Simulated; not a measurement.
# MnCuO2 (C2/m): the volume at zero pressure, part 2 of 4

Where does the pressure of MnCuO2 (C2/m) vanish?

DFT r²SCAN, scalar-relativistic, plane waves, PAW.

## 3. Another level, run 2

Contents of input.yaml:

```yaml
crystal:
  lattice:
    - [2.858200173, -1.4545159174, 0.0145358802]
    - [2.858200173, 1.4545159174, 0.0145358802]
    - [-1.4244062428, 0.0, 5.727940534]
  atoms:
    - { symbol: Mn, position: [0.0, 0.0, 0.0], spin: 5.0 }
    - { symbol: Cu, position: [0.5, 0.5, 0.5], spin: 1.0 }
    - { symbol: O, position: [0.5922510285, 0.5922510285, 0.8206514816] }
    - { symbol: O, position: [0.4077489715, 0.4077489715, 0.1793485184] }
basis:
  ecutwfc: 500
  ecutrho_ratio: 4
kpoints:
  mp_grid: { grid: [14, 14, 6] }
hamiltonian:
  xc: r2scan
scf:
  occupations: { method: gaussian, width: 0.05 }
output:
  forces: true
  stress: true
  eigenvalues: true
  populations: true
magnetization:
  spin_polarized: true
relax:
  f_tol: 0.02
  max_steps: 40
  cell: { stress_tol: 0.2, fix: [volume] }
```

Started as:

```console
> dft run input.yaml --threads 4 --pin off --max-ram 10240MiB --backend cpu --events-out ev --progress --plain --runs-dir out
```

The program printed:

```text
Warning: RAYON_NUM_THREADS=4 ignored (pool sized by the plan → 4); use --threads N
Engine: dft, aarch64-unknown-linux-gnu
Pseudopotentials: kind: paw
Pseudopotential: Mn, paw, valence charge 15, recommended cutoff 500 eV (meta_gga), Mn.paw
Pseudopotential: Cu, paw, valence charge 19, recommended cutoff 500 eV (meta_gga), Cu.paw
Pseudopotential: O, paw, valence charge 6, recommended cutoff 500 eV (meta_gga), O.paw
Functional definition: r2SCAN
  parameter k0 = 0.174
  parameter k1 = 0.065
  parameter a1 = 4.9479
  exchange = r2scan_x(k0 = k0, k1 = k1, a1 = a1)
  correlation = r2scan_c
Crystal: 4 atoms, lattice volume = 47.686 Å³
Basis set: ecut = 500 eV, 1213 PW (Γ), exchange–correlation on 96×96×180 points (64 copies of the dense FFT grid, shifted against one another)
Bands: 32, of which v1, the nominal top of the filled ones, is band 23 counted from 1 (22 counted from 0)
Symmetry: 4 space group operations
Space group: C2/m (ITA 12), of the structure as read, at distance tolerance 3.6e-5 Å
Magnetic group: BNS 12.58 (UNI 65), of the structure as read, at distance tolerance 3.6e-5 Å
k-points: 324 of 1176
Non-local potential: Mn, projectors of the file, l = 0: 3, l = 1: 2, l = 2: 3, l = 3: 1
Non-local potential: Cu, projectors of the file, l = 0: 3, l = 1: 2, l = 2: 3, l = 3: 1
Non-local potential: O, projectors of the file, l = 0: 2, l = 1: 2, l = 2: 1
PAW form: soft (Blöchl's): semilocal exchange-correlation on the pseudo side does not see the compensation charge
PAW frozen core: Mn, regenerated for the run's functional (the file was generated under x = pbe(κ = 0.804, μ = 0.2195149727645171), c = pbe(β = 0.06672455060314922))
PAW frozen core: Cu, regenerated for the run's functional (the file was generated under x = pbe(κ = 0.804, μ = 0.2195149727645171), c = pbe(β = 0.06672455060314922))
PAW frozen core: O, regenerated for the run's functional (the file was generated under x = pbe(κ = 0.804, μ = 0.2195149727645171), c = pbe(β = 0.06672455060314922))
PAW one-centre angular grid: Mn, 590 points (default); XC on 160 Gauss nodes
PAW one-centre angular grid: Cu, 590 points (default); XC on 160 Gauss nodes
PAW one-centre angular grid: O, 302 points (default); XC on 160 Gauss nodes
Initial density: superposition of atomic densities (chi_scale 0.1, normalization cell, long waves kept (reshape's long-wave potential 0.20 eV rms))
Starting moments: Σ|m| = 6 μB on 2 of 4 sites
Initial wavefunctions: pseudopotential atomic-orbital guess
Functional: x = r2scan, c = r2scan; τ floored in thin density (d = 2e-4 eV/Å³)
SCF iter   1: F=—  HF=-11671.962327 eV  |F-HF|=—  |Δ(HF+E_count)|=         —  Δρ=5.87e-2 (↑5.32e-2 ↓5.87e-2)  dr2=2.88e0  dr2_τ=3.38e-2  dr2_m=4.62e-1  M=4.000 μB ∫|m|=4.785 μB  β_m=0.90  ethr=3.10e-3  ⟨swp⟩=5.1  Hψ=72983  notcnv=0  defer=169
Mixer restart at iter 1: flushing history
preconditioner: auto → Kerker (q_TF=auto, 2.712 Å⁻¹)  [metal: Δε(μ)=0.011 eV  Ē_g=13.216 eV  σ=0.050 eV  W_gap=0.12  n_scr=16 (ndim 8)  ℏωp=29.5 eV  f_vac=0.001  D(μ)=0.59/eV (n_scr^D=2)]
spin=Collinear: Kerker preconditioning applied to the charge; magnetization (m = ρ↑ − ρ↓) channel mixes plain (no charge-response kernel on spin).
SCF iter   2: F=—  HF=-11672.586670 eV  |F-HF|=—  |Δ(HF+E_count)|=   6.24e-1  Δρ=3.32e-2 (↑2.43e-2 ↓3.32e-2)  dr2=9.87e-1  dr2_τ=2.10e-2  dr2_m=5.25e-2  M=4.000 μB ∫|m|=4.518 μB  β_m=1.00  ethr=3.10e-3  ⟨swp⟩=2.5  Hψ=38877  notcnv=0  defer=2134  κ⁻¹=1.0e0(r=1)
SCF iter   3: F=—  HF=-11672.916590 eV  |F-HF|=—  |Δ(HF+E_count)|=   3.30e-1  Δρ=1.59e-2 (↑1.41e-2 ↓1.59e-2)  dr2=2.40e-1  dr2_τ=4.05e-3  dr2_m=1.23e-2  M=4.000 μB ∫|m|=4.318 μB  β_m=1.00  ethr=2.15e-3  ⟨swp⟩=2.1  Hψ=28119  notcnv=0  defer=2135  κ⁻¹=1.5e-1(r=2)
SCF iter   4: F=—  HF=-11673.129763 eV  |F-HF|=—  |Δ(HF+E_count)|=         —  Δρ=1.05e-2 (↑1.05e-2 ↓8.91e-3)  dr2=7.90e-2  dr2_τ=1.39e-3  dr2_m=4.79e-3  M=4.000 μB ∫|m|=4.182 μB  β_m=1.00  ethr=5.22e-4  ⟨swp⟩=2.3  Hψ=32613  notcnv=0  defer=2229
Mixer restart at iter 4: flushing history
SCF iter   5: F=—  HF=-11673.152106 eV  |F-HF|=—  |Δ(HF+E_count)|=   2.23e-2  Δρ=7.08e-3 (↑7.08e-3 ↓6.77e-3)  dr2=5.02e-2  dr2_τ=7.48e-4  dr2_m=2.94e-4  M=4.000 μB ∫|m|=4.169 μB  β_m=1.00  ethr=1.72e-4  ⟨swp⟩=2.0  Hψ=25599  notcnv=0  defer=2219  κ⁻¹=1.0e0(r=1)
SCF iter   6: F=—  HF=-11673.202096 eV  |F-HF|=—  |Δ(HF+E_count)|=   5.00e-2  Δρ=3.10e-3 (↑2.83e-3 ↓3.10e-3)  dr2=1.25e-2  dr2_τ=1.15e-4  dr2_m=1.04e-4  M=4.000 μB ∫|m|=4.143 μB  β_m=1.00  ethr=1.09e-4  ⟨swp⟩=2.3  Hψ=39036  notcnv=0  defer=2218  κ⁻¹=1.4e-1(r=2)
SCF iter   7: F=—  HF=-11673.208004 eV  |F-HF|=—  |Δ(HF+E_count)|=   5.91e-3  Δρ=1.47e-3 (↑1.47e-3 ↓1.24e-3)  dr2=1.60e-3  dr2_τ=5.23e-5  dr2_m=6.24e-5  M=4.000 μB ∫|m|=4.122 μB  β_m=1.00  ethr=2.72e-5  ⟨swp⟩=2.0  Hψ=39041  notcnv=0  defer=2220  κ⁻¹=5.8e-2(r=3)
SCF iter   8: F=—  HF=-11673.208635 eV  |F-HF|=—  |Δ(HF+E_count)|=   6.31e-4  Δρ=1.09e-3 (↑1.09e-3 ↓1.08e-3)  dr2=1.26e-3  dr2_τ=3.20e-5  dr2_m=7.49e-6  M=4.000 μB ∫|m|=4.121 μB  β_m=1.00  ethr=3.48e-6  ⟨swp⟩=1.5  Hψ=25253  notcnv=0  defer=2213  κ⁻¹=3.9e-3(r=4)
SCF iter   9: F=—  HF=-11673.209694 eV  |F-HF|=—  |Δ(HF+E_count)|=   1.06e-3  Δρ=6.64e-4 (↑6.27e-4 ↓6.64e-4)  dr2=6.10e-4  dr2_τ=1.05e-5  dr2_m=2.80e-6  M=4.000 μB ∫|m|=4.121 μB  β_m=1.00  ethr=2.73e-6  ⟨swp⟩=2.0  Hψ=35030  notcnv=0  defer=2214  κ⁻¹=2.8e-3(r=5)
SCF iter  10: F=—  HF=-11673.210092 eV  |F-HF|=—  |Δ(HF+E_count)|=   3.98e-4  Δρ=2.82e-4 (↑2.82e-4 ↓2.63e-4)  dr2=1.69e-4  dr2_τ=8.23e-7  dr2_m=8.08e-7  M=4.000 μB ∫|m|=4.121 μB  β_m=1.00  ethr=1.33e-6  ⟨swp⟩=2.0  Hψ=36938  notcnv=0  defer=2216  κ⁻¹=1.4e-4(r=6)
SCF iter  11: F=—  HF=-11673.210099 eV  |F-HF|=—  |Δ(HF+E_count)|=   7.41e-6  Δρ=1.59e-4 (↑1.45e-4 ↓1.59e-4)  dr2=4.98e-5  dr2_τ=3.95e-7  dr2_m=2.90e-7  M=4.000 μB ∫|m|=4.121 μB  β_m=1.00  ethr=3.68e-7  ⟨swp⟩=1.5  Hψ=21204  notcnv=0  defer=2218  κ⁻¹=5.7e-5(r=7)
SCF iter  12: F=—  HF=-11673.210112 eV  |F-HF|=—  |Δ(HF+E_count)|=   1.31e-5  Δρ=1.36e-4 (↑1.36e-4 ↓1.16e-4)  dr2=1.71e-5  dr2_τ=1.39e-7  dr2_m=1.30e-7  M=4.000 μB ∫|m|=4.121 μB  β_m=1.00  ethr=1.08e-7  ⟨swp⟩=2.1  Hψ=28539  notcnv=0  defer=2218  κ⁻¹=2.2e-5(r=8)
SCF iter  13: F=—  HF=-11673.210114 eV  |F-HF|=—  |Δ(HF+E_count)|=   1.34e-6  Δρ=9.54e-5 (↑9.54e-5 ↓9.39e-5)  dr2=1.10e-5  dr2_τ=5.61e-8  dr2_m=1.44e-8  M=4.000 μB ∫|m|=4.122 μB  β_m=1.00  ethr=3.72e-8  ⟨swp⟩=1.0  Hψ=20904  notcnv=0  defer=2218  κ⁻¹=2.5e-5(r=8)
SCF iter  14: F=—  HF=-11673.210113 eV  |F-HF|=—  |Δ(HF+E_count)|=   7.42e-7  Δρ=4.97e-5 (↑4.97e-5 ↓4.81e-5)  dr2=3.40e-6  dr2_τ=1.85e-8  dr2_m=2.95e-9  M=4.000 μB ∫|m|=4.122 μB  β_m=1.00  ethr=2.39e-8  ⟨swp⟩=1.0  Hψ=20736  notcnv=0  defer=2218  κ⁻¹=2.2e-5(r=8)
SCF iter  15: F=—  HF=-11673.210113 eV  |F-HF|=—  |Δ(HF+E_count)|=   6.80e-8  Δρ=3.05e-5 (↑3.05e-5 ↓2.40e-5)  dr2=1.11e-6  dr2_τ=7.26e-9  dr2_m=1.41e-8  M=4.000 μB ∫|m|=4.122 μB  β_m=1.00  ethr=7.39e-9  ⟨swp⟩=1.0  Hψ=20736  notcnv=0  defer=2218  κ⁻¹=7.6e-5(r=8)
SCF iter  16: F=—  HF=-11673.210113 eV  |F-HF|=—  |Δ(HF+E_count)|=   3.11e-7  Δρ=2.07e-5 (↑2.07e-5 ↓1.41e-5)  dr2=3.52e-7  dr2_τ=1.91e-9  dr2_m=1.01e-8  M=4.000 μB ∫|m|=4.122 μB  β_m=1.00  ethr=2.41e-9  ⟨swp⟩=2.3  Hψ=29985  notcnv=0  defer=2218  κ⁻¹=6.5e-6(r=8)
SCF iter  17: F=—  HF=-11673.210113 eV  |F-HF|=—  |Δ(HF+E_count)|=   3.89e-8  Δρ=8.49e-6 (↑8.49e-6 ↓8.28e-6)  dr2=8.75e-8  dr2_τ=1.10e-9  dr2_m=2.30e-9  M=4.000 μB ∫|m|=4.122 μB  β_m=1.00  ethr=7.65e-10  ⟨swp⟩=2.2  Hψ=28269  notcnv=0  defer=2218  κ⁻¹=7.1e-6(r=8)
SCF iter  18: F=-11673.210113 eV  HF=-11673.210113 eV  |F-HF|=3.54e-8  |Δ(HF+E_count)|=   1.61e-8  Δρ=4.78e-6 (↑4.41e-6 ↓4.78e-6)  dr2=1.92e-8  dr2_τ=2.97e-10  dr2_m=2.06e-10  M=4.000 μB ∫|m|=4.122 μB  ethr=1.90e-10  ⟨swp⟩=7.5  Hψ=92924  notcnv=0
SCF 1 converged in 18 iterations: F = -11673.210113 eV  dr2 = 1.92e-8
relax step   1: F+E_penalty+E_count = -11673.21011308 eV  Δ(F+E_penalty+E_count) = +0.000e0 eV  max|allowed force component| = 4.277e-2 eV/Å  Δτ_max = 0.0000 Å  P = -4.258 GPa  Ω = 47.686 Å³  fix = [volume]  reactions: volume -4.258 GPa  (18 SCF iters, dr2 threshold 1.00e-7 eV, accepted)
[... 14 lines left out ...]
relax step   2: F+E_penalty+E_count = -11673.21137667 eV  Δ(F+E_penalty+E_count) = -1.264e-3 eV  max|allowed force component| = 6.806e-2 eV/Å  Δτ_max = 0.0041 Å  P = -3.920 GPa  Ω = 47.686 Å³  energy of the carried Pulay correction = +1.335e-17 eV  fix = [volume]  reactions: volume -3.920 GPa  (8 SCF iters, dr2 threshold 4.00e-7 eV, accepted)
[... 9 lines left out ...]
relax step   3: F+E_penalty+E_count = -11673.21195262 eV  Δ(F+E_penalty+E_count) = -5.760e-4 eV  max|allowed force component| = 1.160e-2 eV/Å  Δτ_max = 0.0033 Å  P = -3.618 GPa  Ω = 47.686 Å³  energy of the carried Pulay correction = -6.676e-18 eV  fix = [volume]  reactions: volume -3.618 GPa  (6 SCF iters, dr2 threshold 4.00e-7 eV, accepted)
[... 11 lines left out ...]
relax step   4: F+E_penalty+E_count = -11673.21193512 eV  Δ(F+E_penalty+E_count) = +1.750e-5 eV  max|allowed force component| = 1.163e-2 eV/Å  Δτ_max = 0.0000 Å  P = -3.618 GPa  Ω = 47.686 Å³  fix = [volume]  reactions: volume -3.618 GPa  stress off target by 7.43e-2 GPa on what of the cell is left free  SCF on the basis re-selected at this cell (its energy is not comparable with the rows above)  (7 SCF iters)
basis re-selected at this cell: Δ(F+E_penalty+E_count) = +1.750e-5 eV, ΔP = +0.001 GPa vs the last step (what re-selecting the basis moved, of the pressure what is left beyond the Pulay correction that the steps carried, after the strain that the cell walked since its last selection, with what the two solves' SCF thresholds leave and, on support functions, any second-order correction that the steps lacked; it is no measure of the basis error at this ecutwfc). This SCF's stress stands 7.43e-2 GPa from its target on what of the cell is left free (relax.cell.stress_tol is 2.00e-1 GPa) and its largest allowed force component is 1.16e-2 eV/Å (relax.f_tol is 2.00e-2 eV/Å): within both
SCF converged after 7 iterations
Stability not checked: this state was not tested for a lower state beside it, because the mixer in use, unlike msr1, does not test its closes by its own steps (another_mixer; see scf.mixing.algorithm and scf.lower_state_search)
Magnetization: 4.0000 μB (25.0000 up, 21.0000 down)
Absolute magnetization: 4.1322 μB (∫|ρ↑−ρ↓|, with the PAW one-centre terms)
Spin contamination: 0.0643 ħ² per cell (⟨S²⟩ above its minimum at these occupations)
Per-site moments (μB) at R_I (Å): [(3.346015078010996, 0.801231298561678), (-0.016393903544611874, 0.7555884688922667), (0.04392762607120338, 0.7555884688922669), (0.04392762607120316, 0.7555884688922667)]
Free energy (F): -11673.211935 eV
Harris-Foulkes:  -11673.211935 eV  (|F-HF|=2.89e-10)
Internal energy: -11673.211935 eV  (E = F + TS)
E sigma→0 (E₀):  -11673.211935 eV
Fermi energy:    10.555567 eV
--- Per-component energies (eV) ---
  E_band       = -831.851964
  E_kinetic    = 947.534915
  E_local      = -7774.520785  (includes V_loc(G=0)·N_el)
  E_nonlocal   = 742.997919
  E_hartree    = 3298.236425
  E_xc         = -336.333779
  E_vxc        = -491.042275  (∫ρ·V_xc dr)
  E_paw        = -3313.126541  (= ΣΔE_a)
  E_vpaw       = -886.159951  (= ΣTr[D̂ρ^β])
  E_aug_tail   = 0.002147  (compensation charges beyond the density's cutoff)
  E_vtau       = 32.862920  (kinetic-family band-sum trace: ∫τ·v_τ [+ j·A + Jᵃ·Aᵃ] dr)
  E_ewald      = -5237.354203
  E_core_change = -0.648033  (= ΣΔE_core)
  E_smearing   = -0.000000  (= −TS)
  E_closure    = -0.000000  (closes the sum)
  Σ components = -11673.211935   (vs F -11673.211935, Δ=0.00e0)
--- Forces (eV/Å), atoms counted from 1 ---
  atom   1  Mn    -0.00000000     0.00000000     0.00000000
  atom   2  Cu     0.00000000     0.00000000    -0.00000000
  atom   3  O     -0.01162849    -0.00000000     0.00079201
  atom   4  O      0.01162849     0.00000000    -0.00079201
  max |Σ_I F_I| component: 0.00e0 eV/Å
--- Stress (GPa, compression-positive) ---
       -3.580923       0.000000       0.032944
        0.000000      -3.691966       0.000000
        0.032909       0.000000      -3.580135
  P = ⅓ Tr σ = -3.6177 GPa (-36.177 kbar)
--- Band table (eV; the first three rows and the last of 648) ---
  k-point 0 ↑: bands = ["-105.4487", "-75.3593", "-61.4456", "-61.2254", "-61.1943", "-42.8384", "-42.7828", "-42.7661", "-10.8909", "-9.5637", "1.8813", "3.7936", "3.9061", "6.1590", "6.5454", "6.5888", "6.9106", "7.1481", "7.1495", "7.6327", "8.0218", "8.0455", "8.3357", "8.3740", "10.3654", "12.0969", "12.4538", "16.5003", "18.2987", "23.0922", "24.6771", "25.8679"]
[... 3 lines left out ...]
--- Relaxed structure (3 steps of the walk, 3 accepted, 1 SCFs on fresh bases) ---
  F+E_penalty+E_count = -11673.21193512 eV   max|allowed force component| = 1.163e-2 eV/Å   (the final SCF, on the basis selected at the relaxed cell)
  cell:  # Å, volume = 47.6857 Å³
    - [2.871044462858738, -1.4562894368785355, 0.0073407439649960885]
    - [2.871044462858738, 1.4562894368785355, 0.007340743964996083]
    - [-1.4450788193709998, -8.760481591790377e-18, 5.698878845966634]
  atoms:
    - { symbol: Mn, position: [-1.1876697353602239e-20, -1.1876697353602239e-20, 2.845273993422939e-20] }
    - { symbol: Cu, position: [0.5, 0.5, 0.5000000000000001] }
    - { symbol: O, position: [0.5914427820633551, 0.5914427820633551, 0.8210042926747346] }
    - { symbol: O, position: [0.4085572179366447, 0.4085572179366447, 0.1789957073252656] }
--- Löwdin populations: 4 sites ---
  site symbol       q [e]    m [muB]
     0     Mn     13.5784     3.8230
     1     Cu     18.3913     0.0079
     2      O      6.9217     0.0714
     3      O      6.9217     0.0714
  spilling = 0.004064 (of n_electrons = 46.000000)
```

Wall time 2.6 min (4 threads of Arm Neoverse V1, shared host); peak memory 1.2 GiB.

Step by step:

```csv
step,energy from step 1 (meV/atom),largest force component (eV/Å),pressure (GPa),volume (Å³/atom)
1,0.0,0.043,-4.26,11.921
2,-0.3,0.068,-3.92,11.921
3,-0.5,0.012,-3.62,11.921
4,-0.5,0.012,-3.62,11.921
```

Step 1 is the start. Step 4 repeats the geometry before it on a plane-wave basis chosen anew for the final cell, which leaves the energy as it was.

In short: volume 11.921 Å³/atom, pressure -3.62 GPa, gap on the mesh 0.39 eV, moments in the atoms' spheres Mn 3.35 μB.

(Continued in part 3 of 4.)
